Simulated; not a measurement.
# C₂H₈ClN₂Nb: a spread of methods and bases, part 2 of 2

Gaussian basis; the settings change from run to run. Earlier steps stand in the parts before.

## 6. BHLYP/ANO-RCC-VTZP

This run has multiplicity 3, atoms shaken by 0.03 Å, a grid of angular degree 47, relativity set to scalar, high accuracy.

in.yaml

```yaml
crystal:
  periodic: [false, false, false]
  atoms:
    - {symbol: C, position_ang: [-2.061100, -1.139511, 0.650388]}
    - {symbol: N, position_ang: [-1.023563, -0.332018, 0.148753]}
    - {symbol: Nb, position_ang: [0.128806, 0.680610, -0.545936]}
    - {symbol: C, position_ang: [1.803869, -0.586451, -0.798593]}
    - {symbol: N, position_ang: [0.667857, 2.003211, 0.881846]}
    - {symbol: Cl, position_ang: [-0.431587, 1.619980, -2.598067]}
    - {symbol: H, position_ang: [-2.935196, -1.093266, -0.006300]}
    - {symbol: H, position_ang: [-2.388808, -0.852815, 1.647043]}
    - {symbol: H, position_ang: [-1.758259, -2.236723, 0.704279]}
    - {symbol: H, position_ang: [2.717234, -0.101615, -1.156994]}
    - {symbol: H, position_ang: [1.580330, -1.443432, -1.543166]}
    - {symbol: H, position_ang: [2.126718, -1.113890, 0.123164]}
    - {symbol: H, position_ang: [1.243295, 2.671342, 0.665218]}
    - {symbol: H, position_ang: [0.321333, 2.012362, 1.791722]}
basis:
  gaussian: {orbitals: ANO-RCC-VTZP, final_grid: {core_spheres: 20, valence_spheres: 16, degree: 47}}
magnetization: {spin_polarized: true, initial_magnetization: 2}
hamiltonian: {xc: {name: BHLYP}, pseudopotentials: {relativity: scalar}}
accuracy: high
output: {forces: true}
```

Launch:

```bash
> dft run in.yaml --threads 2 --pin off --events-out ev --progress --plain --max-ram 20480MiB --backend cuda --devices 0, --max-vram 18GiB
```

The program printed, shortened:

```text
Functional definition: BHLYP
  name "BHLYP"
  cite "Becke, J. Chem. Phys. 98, 1372 (1993) doi:10.1063/1.464304"
  cite "Becke, Phys. Rev. A 38, 3098 (1988) doi:10.1103/PhysRevA.38.3098"
  cite "Lee, Yang & Parr, Phys. Rev. B 37, 785 (1988) doi:10.1103/PhysRevB.37.785"
[...]
6426 factors; integrals over basis functions are off by at most 4.6e-9 eV
[...]
mean field -121678.63742736 eV, -4471.6074487128 hartree, gradient 2.9e-8 eV, S^2 2.009420; 6 other end points of the search recorded, 0 dependent functions left out
[...]
reference -121678.63746936 eV, -4471.6074502561 hartree; 47, 45 occupied and 287, 289 virtual orbitals, 6426 factors
Total energy: -121678.63746936 eV, -4471.6074502561 hartree
Relativity: scalar
Atom 0 at    -2.061100    -1.139511     0.650388 Å, force     0.560249    -1.755877     0.453797 eV/Å
[...]
Atom 4 at     0.667857     2.003211     0.881846 Å, force    -3.419450    -4.644130    -0.802269 eV/Å
Atom 5 at    -0.431587     1.619980    -2.598067 Å, force    -0.081397     0.229196    -0.649661 eV/Å
Atom 6 at    -2.935196    -1.093266    -0.006300 Å, force     0.246763     0.127141    -0.096626 eV/Å
Atom 7 at    -2.388808    -0.852815     1.647043 Å, force     0.046276     0.228549    -0.146217 eV/Å
Atom 8 at    -1.758259    -2.236723     0.704279 Å, force    -0.344923     1.464097    -0.282889 eV/Å
Atom 9 at     2.717234    -0.101615    -1.156994 Å, force    -0.347860     0.084585    -0.079555 eV/Å
Atom 10 at     1.580330    -1.443432    -1.543166 Å, force     0.415751     1.419242     1.001178 eV/Å
Atom 11 at     2.126718    -1.113890     0.123164 Å, force    -0.333969     0.426840    -0.316789 eV/Å
Atom 12 at     1.243295     2.671342     0.665218 Å, force     3.940147     4.499456    -0.795777 eV/Å
Atom 13 at     0.321333     2.012362     1.791722 Å, force    -0.316252     0.326078     1.190551 eV/Å
Dipole moment:    -0.494435    -0.455722     0.786477 e Å
```

It took 2.7 min on 1 × H100 (card shared with other runs) with 2 threads, shared host; peak host memory 2.3 GiB.

Largest force 11.697 eV/Å, dipole 4.97 D, ⟨S²⟩ 2.009.

## 7. PBE0/def2-SVP

This run has charge +1, multiplicity 2, the search for lower states set to light.

in.yaml

```yaml
crystal:
  periodic: [false, false, false]
  atoms:
    - {symbol: C, position_ang: [-2.078132, -1.156535, 0.655150]}
    - {symbol: N, position_ang: [-1.027942, -0.328197, 0.179104]}
    - {symbol: Nb, position_ang: [0.176054, 0.691066, -0.550248]}
    - {symbol: C, position_ang: [1.845562, -0.653524, -0.805195]}
    - {symbol: N, position_ang: [0.657697, 1.949406, 0.873596]}
    - {symbol: Cl, position_ang: [-0.486108, 1.587064, -2.600376]}
    - {symbol: H, position_ang: [-2.942179, -1.124595, -0.016806]}
    - {symbol: H, position_ang: [-2.406753, -0.830914, 1.648145]}
    - {symbol: H, position_ang: [-1.743599, -2.196318, 0.734691]}
    - {symbol: H, position_ang: [2.715423, -0.101818, -1.182584]}
    - {symbol: H, position_ang: [1.570189, -1.411386, -1.548258]}
    - {symbol: H, position_ang: [2.130153, -1.169112, 0.114281]}
    - {symbol: H, position_ang: [1.294624, 2.721777, 0.718794]}
    - {symbol: H, position_ang: [0.281912, 1.993985, 1.808308]}
basis:
  gaussian: {orbitals: def2-SVP}
total_charge: 1
magnetization: {spin_polarized: true, initial_magnetization: 1}
hamiltonian: {xc: {name: PBE0}}
scf: {lower_state_search: light}
```

Launch:

```bash
> dft run in.yaml --threads 2 --pin off --events-out ev --progress --plain --max-ram 20480MiB --backend cpu
```

The program printed, shortened:

```text
Functional definition: PBE0
  name "PBE0"
  cite "Adamo & Barone, J. Chem. Phys. 110, 6158 (1999) doi:10.1063/1.478522"
  cite "Perdew, Burke & Ernzerhof, Phys. Rev. Lett. 77, 3865 (1996) doi:10.1103/PhysRevLett.77.3865"
  parent pbe
[...]
1479 factors; integrals over basis functions are off by at most 1.4e-3 eV
[...]
mean field -19233.93218321 eV, -706.8339705056 hartree, gradient 1.2e-5 eV, S^2 0.774763; 6 other end points of the search recorded, 0 dependent functions left out
reference -19233.93224066 eV, -706.8339726166 hartree; 32, 31 occupied and 113, 114 virtual orbitals, 1479 factors
Total energy: -19233.93224066 eV, -706.8339726166 hartree
```

It took 16 s on 2 threads, shared host; peak memory 0.6 GiB.

⟨S²⟩ 0.775.

## 8. MP2/def2-mTZVP

Edit in.yaml of step 7 so:

```diff
@@ -18,6 +18,5 @@
 basis:
-  gaussian: {orbitals: def2-SVP}
-total_charge: 1
-magnetization: {spin_polarized: true, initial_magnetization: 1}
-hamiltonian: {xc: {name: PBE0}}
-scf: {lower_state_search: light}
+  gaussian: {orbitals: def2-mTZVP}
+hamiltonian: {xc: {name: HF}}
+correlation: {method: mp2}
+output: {forces: true}
```

Same command.

The program printed, shortened:

```text
Functional definition: HF
  name "HF"
  cite "Fock, Z. Phys. 61, 126 (1930) doi:10.1007/BF01340294"
  parent pbe
[...]
1515 factors; integrals over basis functions are off by at most 1.1e-3 eV
[...]
mean field -19192.29141778 eV, -705.3037006011 hartree, gradient 2.1e-6 eV, S^2 0.000000; 0 other end points of the search recorded, 0 dependent functions left out
9 core orbitals not correlated: weight in the atoms' cores, before any rotation towards them, 1.000 or more for the frozen orbitals, at most 0.000 for the correlated occupied ones
reference -19192.29141778 eV, -705.3037006011 hartree; 23, 23 occupied and 123, 123 virtual orbitals, 1515 factors
second order -30.36383645 eV of doubles, -0.00000000 eV of singles
[...]
Total energy: -19222.65525423 eV, -706.4195510093 hartree
Atom 0 at    -2.078132    -1.156535     0.655150 Å, force    -0.775424    -0.635984     0.375553 eV/Å
[...]
Atom 4 at     0.657697     1.949406     0.873596 Å, force    -0.037754     0.033978     0.278092 eV/Å
Atom 5 at    -0.486108     1.587064    -2.600376 Å, force    -0.195319     0.162513    -0.465647 eV/Å
Atom 6 at    -2.942179    -1.124595    -0.016806 Å, force     0.147170     0.051948     0.032935 eV/Å
Atom 7 at    -2.406753    -0.830914     1.648145 Å, force     0.085979     0.022788    -0.119878 eV/Å
Atom 8 at    -1.743599    -2.196318     0.734691 Å, force     0.030475     0.144528    -0.040170 eV/Å
Atom 9 at     2.715423    -0.101818    -1.182584 Å, force    -0.042526    -0.052414     0.029561 eV/Å
Atom 10 at     1.570189    -1.411386    -1.548258 Å, force     0.063830    -0.001383     0.022257 eV/Å
Atom 11 at     2.130153    -1.169112     0.114281 Å, force     0.066090    -0.036903    -0.074327 eV/Å
Atom 12 at     1.294624     2.721777     0.718794 Å, force     0.179192     0.225275    -0.049944 eV/Å
Atom 13 at     0.281912     1.993985     1.808308 Å, force    -0.078718     0.056351     0.320759 eV/Å
Dipole moment:    -0.111443    -0.063378     0.702181 e Å
```

It took 7.5 s on 2 threads, shared host; peak memory 0.57 GiB.

Largest force 1.820 eV/Å, dipole 3.43 D.

## 9. B3LYP5/cc-pVTZ-DK

Options: charge -1, multiplicity 2, atoms shaken by 0.08 Å, finite nuclei, a point charge of 1.00 e beside it.

in.yaml

```yaml
crystal:
  periodic: [false, false, false]
  atoms:
    - {symbol: C, position_ang: [-2.082531, -1.191557, 0.676299]}
    - {symbol: N, position_ang: [-1.067581, -0.351425, 0.218086]}
    - {symbol: Nb, position_ang: [0.159292, 0.713257, -0.571626]}
    - {symbol: C, position_ang: [1.876011, -0.687220, -0.836245]}
    - {symbol: N, position_ang: [0.552989, 2.008919, 0.898364]}
    - {symbol: Cl, position_ang: [-0.507171, 1.702730, -2.462332]}
    - {symbol: H, position_ang: [-2.866416, -1.111747, -0.118275]}
    - {symbol: H, position_ang: [-2.512716, -0.771417, 1.593559]}
    - {symbol: H, position_ang: [-1.778546, -2.158574, 0.773583]}
    - {symbol: H, position_ang: [2.749617, -0.062501, -1.172973]}
    - {symbol: H, position_ang: [1.584017, -1.461843, -1.523832]}
    - {symbol: H, position_ang: [2.188658, -1.215217, 0.141191]}
    - {symbol: H, position_ang: [1.319474, 2.774791, 0.815846]}
    - {symbol: H, position_ang: [0.290027, 2.063153, 1.747314]}
basis:
  gaussian: {orbitals: cc-pVTZ-DK, nuclear_model: gaussian, point_charges: [{charge: 1.00, position_ang: [6.911, -0.342, -0.451]}]}
total_charge: -1
magnetization: {spin_polarized: true, initial_magnetization: 1}
hamiltonian: {xc: {name: B3LYP5}}
output: {forces: true}
```

Launch:

```bash
> dft run in.yaml --threads 2 --pin off --events-out ev --progress --plain --max-ram 20480MiB --backend cuda --devices 0, --max-vram 18GiB
```

The program printed, shortened:

```text
Functional definition: B3LYP5
  name "B3LYP5"
  cite "Stephens, Devlin, Chabalowski & Frisch, J. Phys. Chem. 98, 11623 (1994) doi:10.1021/j100096a001"
  cite "Becke, Phys. Rev. A 38, 3098 (1988) doi:10.1103/PhysRevA.38.3098"
  cite "Lee, Yang & Parr, Phys. Rev. B 37, 785 (1988) doi:10.1103/PhysRevB.37.785"
  cite "Vosko, Wilk & Nusair, Can. J. Phys. 58, 1200 (1980) doi:10.1139/p80-159"
[...]
2152 factors; their error is unknown
[...]
mean field -121679.44694043 eV, -4471.6371977694 hartree, gradient 1.9e-5 eV, S^2 0.754012; 8 other end points of the search recorded, 0 dependent functions left out
[...]
reference -121679.44727859 eV, -4471.6372101966 hartree; 47, 46 occupied and 296, 297 virtual orbitals, 2152 factors
Total energy: -121679.44727859 eV, -4471.6372101966 hartree
Relativity: scalar
[...]
Atom 4 at     0.552989     2.008919     0.898364 Å, force     4.522046     1.509923    -7.534031 eV/Å
Atom 5 at    -0.507171     1.702730    -2.462332 Å, force    -0.895430     1.212777    -2.313793 eV/Å
Atom 6 at    -2.866416    -1.111747    -0.118275 Å, force    -0.114211    -0.615564     0.714332 eV/Å
Atom 7 at    -2.512716    -0.771417     1.593559 Å, force    -0.098516    -0.403801     0.196976 eV/Å
Atom 8 at    -1.778546    -2.158574     0.773583 Å, force     0.739292    -2.846687     0.522997 eV/Å
Atom 9 at     2.749617    -0.062501    -1.172973 Å, force    -0.566607    -0.697158    -0.073130 eV/Å
Atom 10 at     1.584017    -1.461843    -1.523832 Å, force     0.277146    -0.216697    -0.571626 eV/Å
Atom 11 at     2.188658    -1.215217     0.141191 Å, force    -0.346714     0.643177    -0.941345 eV/Å
Atom 12 at     1.319474     2.774791     0.815846 Å, force    -1.241639    -1.480460    -0.174576 eV/Å
Atom 13 at     0.290027     2.063153     1.747314 Å, force    -2.713308     0.117113     7.515971 eV/Å
Dipole moment:    -1.553749     0.001736     0.161306 e Å
```

Wall time 27 s (1 × H100 (card shared with other runs) with 2 threads, shared host); peak host memory 1.1 GiB.

Largest force 8.916 eV/Å, ⟨S²⟩ 0.754.

## 10. All runs side by side

```
             level  charge  multiplicity              geometry  functions  energy (eV)     time
  RPBE/def2-mTZVPP       0             1                shaken        186   -19250.246    3.7 s
   SVWN5/def2-TZVP       0             3                shaken        249   -19172.081     93 s
     MP2/def2-SVPD       1             2               relaxed        205   -19206.019    2 min
CCSD(T)/cc-pVTZ-DK       0             1               relaxed        343  -121607.665     97 s
BHLYP/ANO-RCC-VTZP       0             3                shaken        334  -121678.637  2.7 min
     PBE0/def2-SVP       1             2               relaxed        145   -19233.932     16 s
    MP2/def2-mTZVP       0             1               relaxed        155   -19222.655    7.5 s
 B3LYP5/cc-pVTZ-DK      -1             2  shaken, point charge        343  -121679.447     27 s
```

## 11. Outcome

The summary covers parts 1 to 2.

```
                                         quantity                        value
                                             runs                            8
                                         quickest      RPBE/def2-mTZVPP, 3.7 s
                                          slowest  BHLYP/ANO-RCC-VTZP, 2.7 min
spread of total energies, same state and geometry                  102385.0 eV
```

In words: BHLYP/ANO-RCC-VTZP took 44 times as long as RPBE/def2-mTZVPP. The jobs differ in tasks and options as well as level. The totals spread over 102385 eV; they can't be compared across methods or bases. Some of these runs are scalar-relativistic and others not, which shifts the totals of all-electron atoms past neon by eV; core potentials, where a basis has them, take the core out of the total altogether. At the PBE0-D4/def2-TZVP geometry and in the same state, runs without warnings or point charges leave forces up to 1.82 eV/Å (MP2/def2-mTZVP), against 66.5 eV/Å where the atoms were moved.

Hardware for the timed runs behind this: 2 threads (processor not recorded), plus one NVIDIA H100 GPU for 3 of the runs. Some GPUs were shared with other jobs. The program was a development build.
